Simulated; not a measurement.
# Ca3Hg: single points about a listed cell

Aim: see how energy, forces, stress and gap of Ca3Hg answer to moves of single atoms, further strains and shifts, distortions that keep the symmetry. Nothing is relaxed unless a step says so.

Program: an electronic-structure code. Level of theory: DFT PBEsol, scalar-relativistic, plane waves, PAW. These are calculated values, not measurements.

1 further run of the same task is left out (it didn't finish).

## Step 1: The system as given

Symmetry: Pm-3m, No. 221, cubic system. The conventional cell has a = 5.100 Å, b = 5.100 Å, c = 5.100 Å, α = 90.00°, β = 90.00°, γ = 90.00°. Around Ca (site symmetry 4/mmm) lie 8 Ca at 3.61 Å and 4 Hg at 3.61 Å. Around Hg (site symmetry m-3m) lie 12 Ca at 3.61 Å.

As a file:

```
Ca Hg
1.0
     5.10018    0.00000    0.00000
     0.00000    5.10018    0.00000
     0.00000    0.00000    5.10018
Ca Hg
3 1
Direct
  0.50000 0.00000 0.00000
  0.00000 0.00000 0.50000
  0.00000 0.50000 0.00000
  0.50000 0.50000 0.50000
```

The structure comes from the Materials Project (structure only).

## Step 2: A change within a subgroup

What differs from the listed cell: strain xx, yy, zz, yz, xz, xy = -3.4, +2.6, +2.6, +0.0, +0.0, +0.0 %; atoms moved by 0.25 Å root mean square, at most 0.35 Å.

The input, input.yaml:

```yaml
crystal:
  lattice:
    - [4.9282577636, 0.0, 0.0]
    - [0.0, 5.2342688636, 0.0]
    - [0.0, 0.0, 5.2342688636]
  atoms:
    - { symbol: Ca, position: [0.5, 0.0, 0.0] }
    - { symbol: Ca, position: [-0.0693216796, 0.0, 0.5] }
    - { symbol: Ca, position: [0.0693216796, 0.5, 0.0] }
    - { symbol: Hg, position: [0.5, 0.5, 0.5] }
basis:
  ecutwfc: 420
kpoints:
  mp_grid: { grid: [8, 8, 8] }
hamiltonian:
  xc: pbesol
scf:
  occupations: { method: gaussian, width: 0.1 }
output:
  forces: true
  stress: true
  eigenvalues: true
```

Command:

```sh
> dft run input.yaml --threads 1 --pin off --max-ram 1331MiB --backend cpu --events-out ev --progress --plain --runs-dir out
```

What it wrote:

```text
Warning: RAYON_NUM_THREADS=1 ignored (pool sized by the plan → 1); use --threads N
Engine: dft, aarch64-unknown-linux-gnu
Pseudopotentials: kind: paw
Pseudopotential: Ca, paw, valence charge 10, recommended cutoff 420 eV (normal), Ca.paw
Pseudopotential: Hg, paw, valence charge 20, recommended cutoff 420 eV (normal), Hg.paw
Functional definition: PBEsol
  exchange = pbesol_x
  correlation = pbesol_c
Crystal: 4 atoms, lattice volume = 135.022 Å³
Basis set: ecut = 420 eV, 2633 PW (Γ), exchange–correlation on 72×72×72 points (8 copies of the dense FFT grid, shifted against one another)
Bands: 30, of which v1, the nominal top of the filled ones, is band 25 counted from 1 (24 counted from 0)
Symmetry: 8 space group operations
Space group: P-4m2 (ITA 115), of the structure as read, at distance tolerance 5.1e-5 Å
k-points: 75 of 512 (time reversal used)
Non-local potential: Ca, projectors of the file, l = 0: 3, l = 1: 2, l = 2: 2
Non-local potential: Hg, projectors of the file, l = 0: 3, l = 1: 2, l = 2: 2, l = 3: 1
PAW form: soft (Blöchl's): semilocal exchange-correlation on the pseudo side does not see the compensation charge
PAW frozen core: Ca, regenerated for the run's functional, and the local potential with it (the file was generated under x = pbe(κ = 0.804, μ = 0.2195149727645171), c = pbe(β = 0.06672455060314922))
PAW frozen core: Hg, regenerated for the run's functional, and the local potential with it (the file was generated under x = pbe(κ = 0.804, μ = 0.2195149727645171), c = pbe(β = 0.06672455060314922))
PAW one-centre angular grid: Ca, 110 points (default); XC on 64 Gauss nodes
PAW one-centre angular grid: Hg, 590 points (default); XC on 64 Gauss nodes
Initial density: superposition of atomic densities (neutral atoms: chi_scale 0, normalization atom), corrected by the library's trained network
Initial wavefunctions: pseudopotential atomic-orbital guess
Functional: x = pbesol(κ = 0.804, μ = 0.12345679012345678), c = pbesol(β = 0.046)
SCF iter   1: F=—  HF=-19049.857094 eV  |F-HF|=—  |Δ(HF+E_count)|=         —  Δρ=3.43e-3  dr2=4.68e-2  ethr=1.77e-3  ⟨swp⟩=7.6  Hψ=10203  notcnv=0
preconditioner: auto → Kerker (q_TF=auto, 2.312 Å⁻¹)  [metal: Δε(μ)=0.009 eV  Ē_g=5.874 eV  σ=0.100 eV  W_gap=0.05  n_scr=26 (ndim 8)  ℏωp=13.6 eV  f_vac=0.000  D(μ)=6.39/eV (n_scr^D=56)]
SCF iter   2: F=—  HF=-19049.850839 eV  |F-HF|=—  |Δ(HF+E_count)|=   6.26e-3  Δρ=1.88e-3  dr2=1.57e-2  ethr=9.35e-5  ⟨swp⟩=1.4  Hψ=2899  notcnv=0  defer=3
SCF iter   3: F=—  HF=-19049.847376 eV  |F-HF|=—  |Δ(HF+E_count)|=   3.46e-3  Δρ=4.08e-4  dr2=5.61e-4  ethr=3.14e-5  ⟨swp⟩=2.0  Hψ=2480  notcnv=0  defer=3
SCF iter   4: F=—  HF=-19049.847319 eV  |F-HF|=—  |Δ(HF+E_count)|=   5.76e-5  Δρ=1.18e-4  dr2=2.87e-5  ethr=1.12e-6  ⟨swp⟩=2.0  Hψ=2536  notcnv=0  defer=3
SCF iter   5: F=—  HF=-19049.847278 eV  |F-HF|=—  |Δ(HF+E_count)|=   4.07e-5  Δρ=4.74e-5  dr2=3.99e-6  ethr=5.75e-8  ⟨swp⟩=2.0  Hψ=2696  notcnv=0  defer=7
SCF iter   6: F=—  HF=-19049.847278 eV  |F-HF|=—  |Δ(HF+E_count)|=   2.61e-7  Δρ=1.08e-5  dr2=1.58e-7  ethr=7.98e-9  ⟨swp⟩=2.1  Hψ=3998  notcnv=0  defer=8
SCF iter   7: F=-19049.847278 eV  HF=-19049.847278 eV  |F-HF|=3.37e-9  |Δ(HF+E_count)|=   3.88e-9  Δρ=2.85e-6  dr2=1.29e-8  ethr=2.00e-10  ⟨swp⟩=7.2  Hψ=9394  notcnv=0
SCF 1 converged in 7 iterations: F = -19049.847278 eV  dr2 = 1.29e-8
SCF converged after 7 iterations
Free energy (F): -19049.847278 eV
Harris-Foulkes:  -19049.847278 eV  (|F-HF|=3.37e-9)
Internal energy: -19049.816850 eV  (E = F + TS)
E sigma→0 (E₀):  -19049.832064 eV
Entropy (-TS):   -0.030428 eV (-7.607 meV/atom)
Fermi energy:    7.277529 eV
--- Per-component energies (eV) ---
  E_band       = -989.441919
  E_kinetic    = 1431.395132
  E_local      = -5874.701347  (includes V_loc(G=0)·N_el)
  E_nonlocal   = 268.657146
  E_hartree    = 2295.238327
  E_xc         = -623.179932
  E_vxc        = -768.286970  (∫ρ·V_xc dr)
  E_paw        = -12309.868501  (= ΣΔE_a)
  E_vpaw       = -636.978054  (= ΣTr[D̂ρ^β])
  E_aug_tail   = 0.000870  (compensation charges beyond the density's cutoff)
  E_ewald      = -4238.043580
  E_core_change = 0.685034  (= ΣΔE_core)
  E_smearing   = -0.030428  (= −TS)
  E_closure    = -0.000000  (closes the sum)
  Σ components = -19049.847278   (vs F -19049.847278, Δ=0.00e0)
--- Forces (eV/Å), atoms counted from 1 ---
  atom   1  Ca     0.00000000    -0.00000000     0.00000000
  atom   2  Ca     0.52275540     0.00000000     0.00000000
  atom   3  Ca    -0.52275540     0.00000000     0.00000000
  atom   4  Hg     0.00000000     0.00000000     0.00000000
  max |Σ_I F_I| component: 6.94e-18 eV/Å
--- Stress (GPa, compression-positive) ---
       -1.501491       0.000000       0.000000
        0.000000      -1.523501       0.000000
        0.000000       0.000000      -1.523501
  P = ⅓ Tr σ = -1.5162 GPa (-15.162 kbar)
--- Band table (eV; the first three rows and the last of 75) ---
  k-point 0: bands = ["-107.7894", "-56.1563", "-56.1388", "-56.1388", "-34.3756", "-34.3315", "-34.3239", "-15.5628", "-15.5628", "-15.5301", "-15.4142", "-15.4048", "-15.4048", "-15.3317", "-15.3317", "-15.3250", "0.4249", "0.4440", "0.4621", "0.4621", "0.4849", "1.4710", "5.6957", "7.6044", "7.9647", "7.9647", "8.1147", "8.3841", "8.5017", "8.5017"]
  k-point 1: bands = ["-107.7894", "-56.1563", "-56.1388", "-56.1388", "-34.3743", "-34.3321", "-34.3244", "-15.5606", "-15.5579", "-15.5276", "-15.4210", "-15.4062", "-15.3987", "-15.3393", "-15.3325", "-15.3257", "0.4286", "0.4510", "0.4626", "0.4644", "0.4860", "1.5517", "5.6089", "7.1511", "7.8287", "7.9397", "8.4058", "8.4307", "8.5741", "8.5919"]
  k-point 2: bands = ["-107.7894", "-56.1563", "-56.1388", "-56.1388", "-34.3711", "-34.3343", "-34.3256", "-15.5553", "-15.5457", "-15.5200", "-15.4297", "-15.4097", "-15.3930", "-15.3558", "-15.3344", "-15.3300", "0.4370", "0.4638", "0.4645", "0.4730", "0.4886", "1.7787", "5.1995", "6.8786", "7.6239", "7.8961", "8.4323", "8.5052", "8.8020", "8.8781"]
  k-point 74: bands = ["-107.7894", "-56.1563", "-56.1388", "-56.1388", "-34.3523", "-34.3390", "-34.3390", "-15.6191", "-15.5490", "-15.5490", "-15.4752", "-15.3760", "-15.3599", "-15.3305", "-15.3305", "-15.3050", "0.4137", "0.4137", "0.4499", "0.5351", "0.5514", "2.8918", "6.7907", "6.7907", "6.8566", "7.0747", "7.0747", "7.0809", "7.4391", "9.3267"]
```

Run time: 26 s. Hardware: 1 thread of an Arm CPU, shared host; peak memory 0.46 GiB.

## Step 3: A change within the space group

The change: strain xx, yy, zz, yz, xz, xy = +3.4, +3.4, +3.4, +0.0, +0.0, +0.0 %.

The input, input.yaml:

```yaml
crystal:
  lattice:
    - [5.2711432012, 0.0, 0.0]
    - [0.0, 5.2711432012, 0.0]
    - [0.0, 0.0, 5.2711432012]
  atoms:
    - { symbol: Ca, position: [0.5, 0.0, 0.0] }
    - { symbol: Ca, position: [0.0, 0.0, 0.5] }
    - { symbol: Ca, position: [0.0, 0.5, 0.0] }
    - { symbol: Hg, position: [0.5, 0.5, 0.5] }
basis:
  ecutwfc: 420
kpoints:
  mp_grid: { grid: [8, 8, 8] }
hamiltonian:
  xc: pbesol
scf:
  occupations: { method: gaussian, width: 0.1 }
output:
  forces: true
  stress: true
  eigenvalues: true
```

Command:

```sh
> dft run input.yaml --threads 1 --pin off --max-ram 1331MiB --backend cpu --events-out ev --progress --plain --runs-dir out
```

What it wrote:

```text
Warning: RAYON_NUM_THREADS=1 ignored (pool sized by the plan → 1); use --threads N
[... 7 set-up lines as earlier in the session ...]
Crystal: 4 atoms, lattice volume = 146.458 Å³
Basis set: ecut = 420 eV, 2897 PW (Γ), exchange–correlation on 72×72×72 points (8 copies of the dense FFT grid, shifted against one another)
Bands: 30, of which v1, the nominal top of the filled ones, is band 25 counted from 1 (24 counted from 0)
Symmetry: 48 space group operations
Space group: Pm-3m (ITA 221), of the structure as read, at distance tolerance 5.3e-5 Å
k-points: 35 of 512
[... 10 set-up lines as earlier in the session ...]
SCF iter   1: F=—  HF=-19049.875932 eV  |F-HF|=—  |Δ(HF+E_count)|=         —  Δρ=3.57e-3  dr2=6.24e-2  ethr=1.77e-3  ⟨swp⟩=8.5  Hψ=4919  notcnv=0
preconditioner: auto → Kerker (q_TF=auto, 2.281 Å⁻¹)  [metal: Δε(μ)=0.038 eV  Ē_g=5.742 eV  σ=0.100 eV  W_gap=0.21  n_scr=26 (ndim 8)  ℏωp=13.0 eV  f_vac=0.000  D(μ)=5.19/eV (n_scr^D=32)]
SCF iter   2: F=—  HF=-19049.867178 eV  |F-HF|=—  |Δ(HF+E_count)|=   8.75e-3  Δρ=2.00e-3  dr2=2.26e-2  ethr=1.25e-4  ⟨swp⟩=1.5  Hψ=1363  notcnv=0
SCF iter   3: F=—  HF=-19049.861994 eV  |F-HF|=—  |Δ(HF+E_count)|=   5.18e-3  Δρ=4.24e-4  dr2=8.62e-4  ethr=4.52e-5  ⟨swp⟩=2.0  Hψ=1173  notcnv=0
SCF iter   4: F=—  HF=-19049.861851 eV  |F-HF|=—  |Δ(HF+E_count)|=   1.43e-4  Δρ=1.09e-4  dr2=2.63e-5  ethr=1.72e-6  ⟨swp⟩=2.0  Hψ=1167  notcnv=0
SCF iter   5: F=—  HF=-19049.861773 eV  |F-HF|=—  |Δ(HF+E_count)|=   7.81e-5  Δρ=4.22e-5  dr2=3.30e-6  ethr=5.27e-8  ⟨swp⟩=2.0  Hψ=1344  notcnv=0  defer=3
SCF iter   6: F=—  HF=-19049.861773 eV  |F-HF|=—  |Δ(HF+E_count)|=   1.63e-7  Δρ=1.27e-5  dr2=2.51e-7  ethr=6.59e-9  ⟨swp⟩=2.0  Hψ=1834  notcnv=0  defer=3
SCF iter   7: F=-19049.861773 eV  HF=-19049.861773 eV  |F-HF|=3.46e-9  |Δ(HF+E_count)|=   1.01e-8  Δρ=2.90e-6  dr2=1.61e-8  ethr=2.00e-10  ⟨swp⟩=7.8  Hψ=4604  notcnv=0
SCF 1 converged in 7 iterations: F = -19049.861773 eV  dr2 = 1.61e-8
SCF converged after 7 iterations
Free energy (F): -19049.861773 eV
Harris-Foulkes:  -19049.861773 eV  (|F-HF|=3.46e-9)
Internal energy: -19049.839447 eV  (E = F + TS)
E sigma→0 (E₀):  -19049.850610 eV
Entropy (-TS):   -0.022326 eV (-5.581 meV/atom)
Fermi energy:    6.574600 eV
--- Per-component energies (eV) ---
  E_band       = -1027.076239
  E_kinetic    = 1427.811776
  E_local      = -6020.883578  (includes V_loc(G=0)·N_el)
  E_nonlocal   = 268.790299
  E_hartree    = 2350.229131
  E_xc         = -621.418290
  E_vxc        = -765.905128  (∫ρ·V_xc dr)
  E_paw        = -12310.048654  (= ΣΔE_a)
  E_vpaw       = -637.344047  (= ΣTr[D̂ρ^β])
  E_aug_tail   = 0.000878  (compensation charges beyond the density's cutoff)
  E_ewald      = -4145.006043
  E_core_change = 0.685034  (= ΣΔE_core)
  E_smearing   = -0.022326  (= −TS)
  E_closure    = 0.000000  (closes the sum)
  Σ components = -19049.861773   (vs F -19049.861773, Δ=0.00e0)
--- Forces (eV/Å), atoms counted from 1 ---
  atom   1  Ca    -0.00000000    -0.00000000    -0.00000000
  atom   2  Ca     0.00000000     0.00000000     0.00000000
  atom   3  Ca     0.00000000    -0.00000000    -0.00000000
  atom   4  Hg     0.00000000     0.00000000     0.00000000
  max |Σ_I F_I| component: 5.50e-29 eV/Å
--- Stress (GPa, compression-positive) ---
       -2.831557       0.000000       0.000000
        0.000000      -2.831557       0.000000
        0.000000       0.000000      -2.831557
  P = ⅓ Tr σ = -2.8316 GPa (-28.316 kbar)
--- Band table (eV; the first three rows and the last of 35) ---
  k-point 0: bands = ["-108.3638", "-56.7252", "-56.7252", "-56.7252", "-35.2861", "-35.2603", "-35.2603", "-16.4157", "-16.4157", "-16.4157", "-16.3297", "-16.3297", "-16.3297", "-16.2637", "-16.2637", "-16.2637", "-0.1265", "-0.1265", "-0.1032", "-0.1032", "-0.1032", "0.9940", "4.9901", "7.1069", "7.1069", "7.3513", "7.3513", "7.3513", "7.6231", "7.6231"]
  k-point 1: bands = ["-108.3638", "-56.7252", "-56.7252", "-56.7252", "-35.2853", "-35.2612", "-35.2603", "-16.4125", "-16.4125", "-16.4106", "-16.3306", "-16.3306", "-16.3300", "-16.2698", "-16.2661", "-16.2661", "-0.1240", "-0.1184", "-0.1026", "-0.1026", "-0.1026", "1.0726", "4.9216", "6.5182", "7.1926", "7.2371", "7.2371", "7.6483", "7.7288", "7.7288"]
  k-point 2: bands = ["-108.3638", "-56.7252", "-56.7252", "-56.7252", "-35.2828", "-35.2636", "-35.2603", "-16.4036", "-16.4036", "-16.3961", "-16.3338", "-16.3338", "-16.3308", "-16.2866", "-16.2719", "-16.2719", "-0.1180", "-0.1012", "-0.1012", "-0.1010", "-0.0996", "1.2944", "4.5535", "6.2091", "7.0702", "7.0702", "7.4361", "7.7144", "7.8839", "7.8839"]
  k-point 34: bands = ["-108.3638", "-56.7252", "-56.7252", "-56.7252", "-35.2688", "-35.2688", "-35.2688", "-16.4579", "-16.4083", "-16.4083", "-16.4083", "-16.2794", "-16.2794", "-16.2794", "-16.2617", "-16.2617", "-0.1385", "-0.1385", "-0.1385", "-0.0391", "-0.0391", "2.3446", "6.1296", "6.1296", "6.1296", "6.1859", "6.1859", "6.1859", "6.5807", "8.8485"]
```

It took 8.1 s on 1 thread of an Arm CPU, shared host; peak memory 0.41 GiB.

(Part 1 of 2 ends here.)
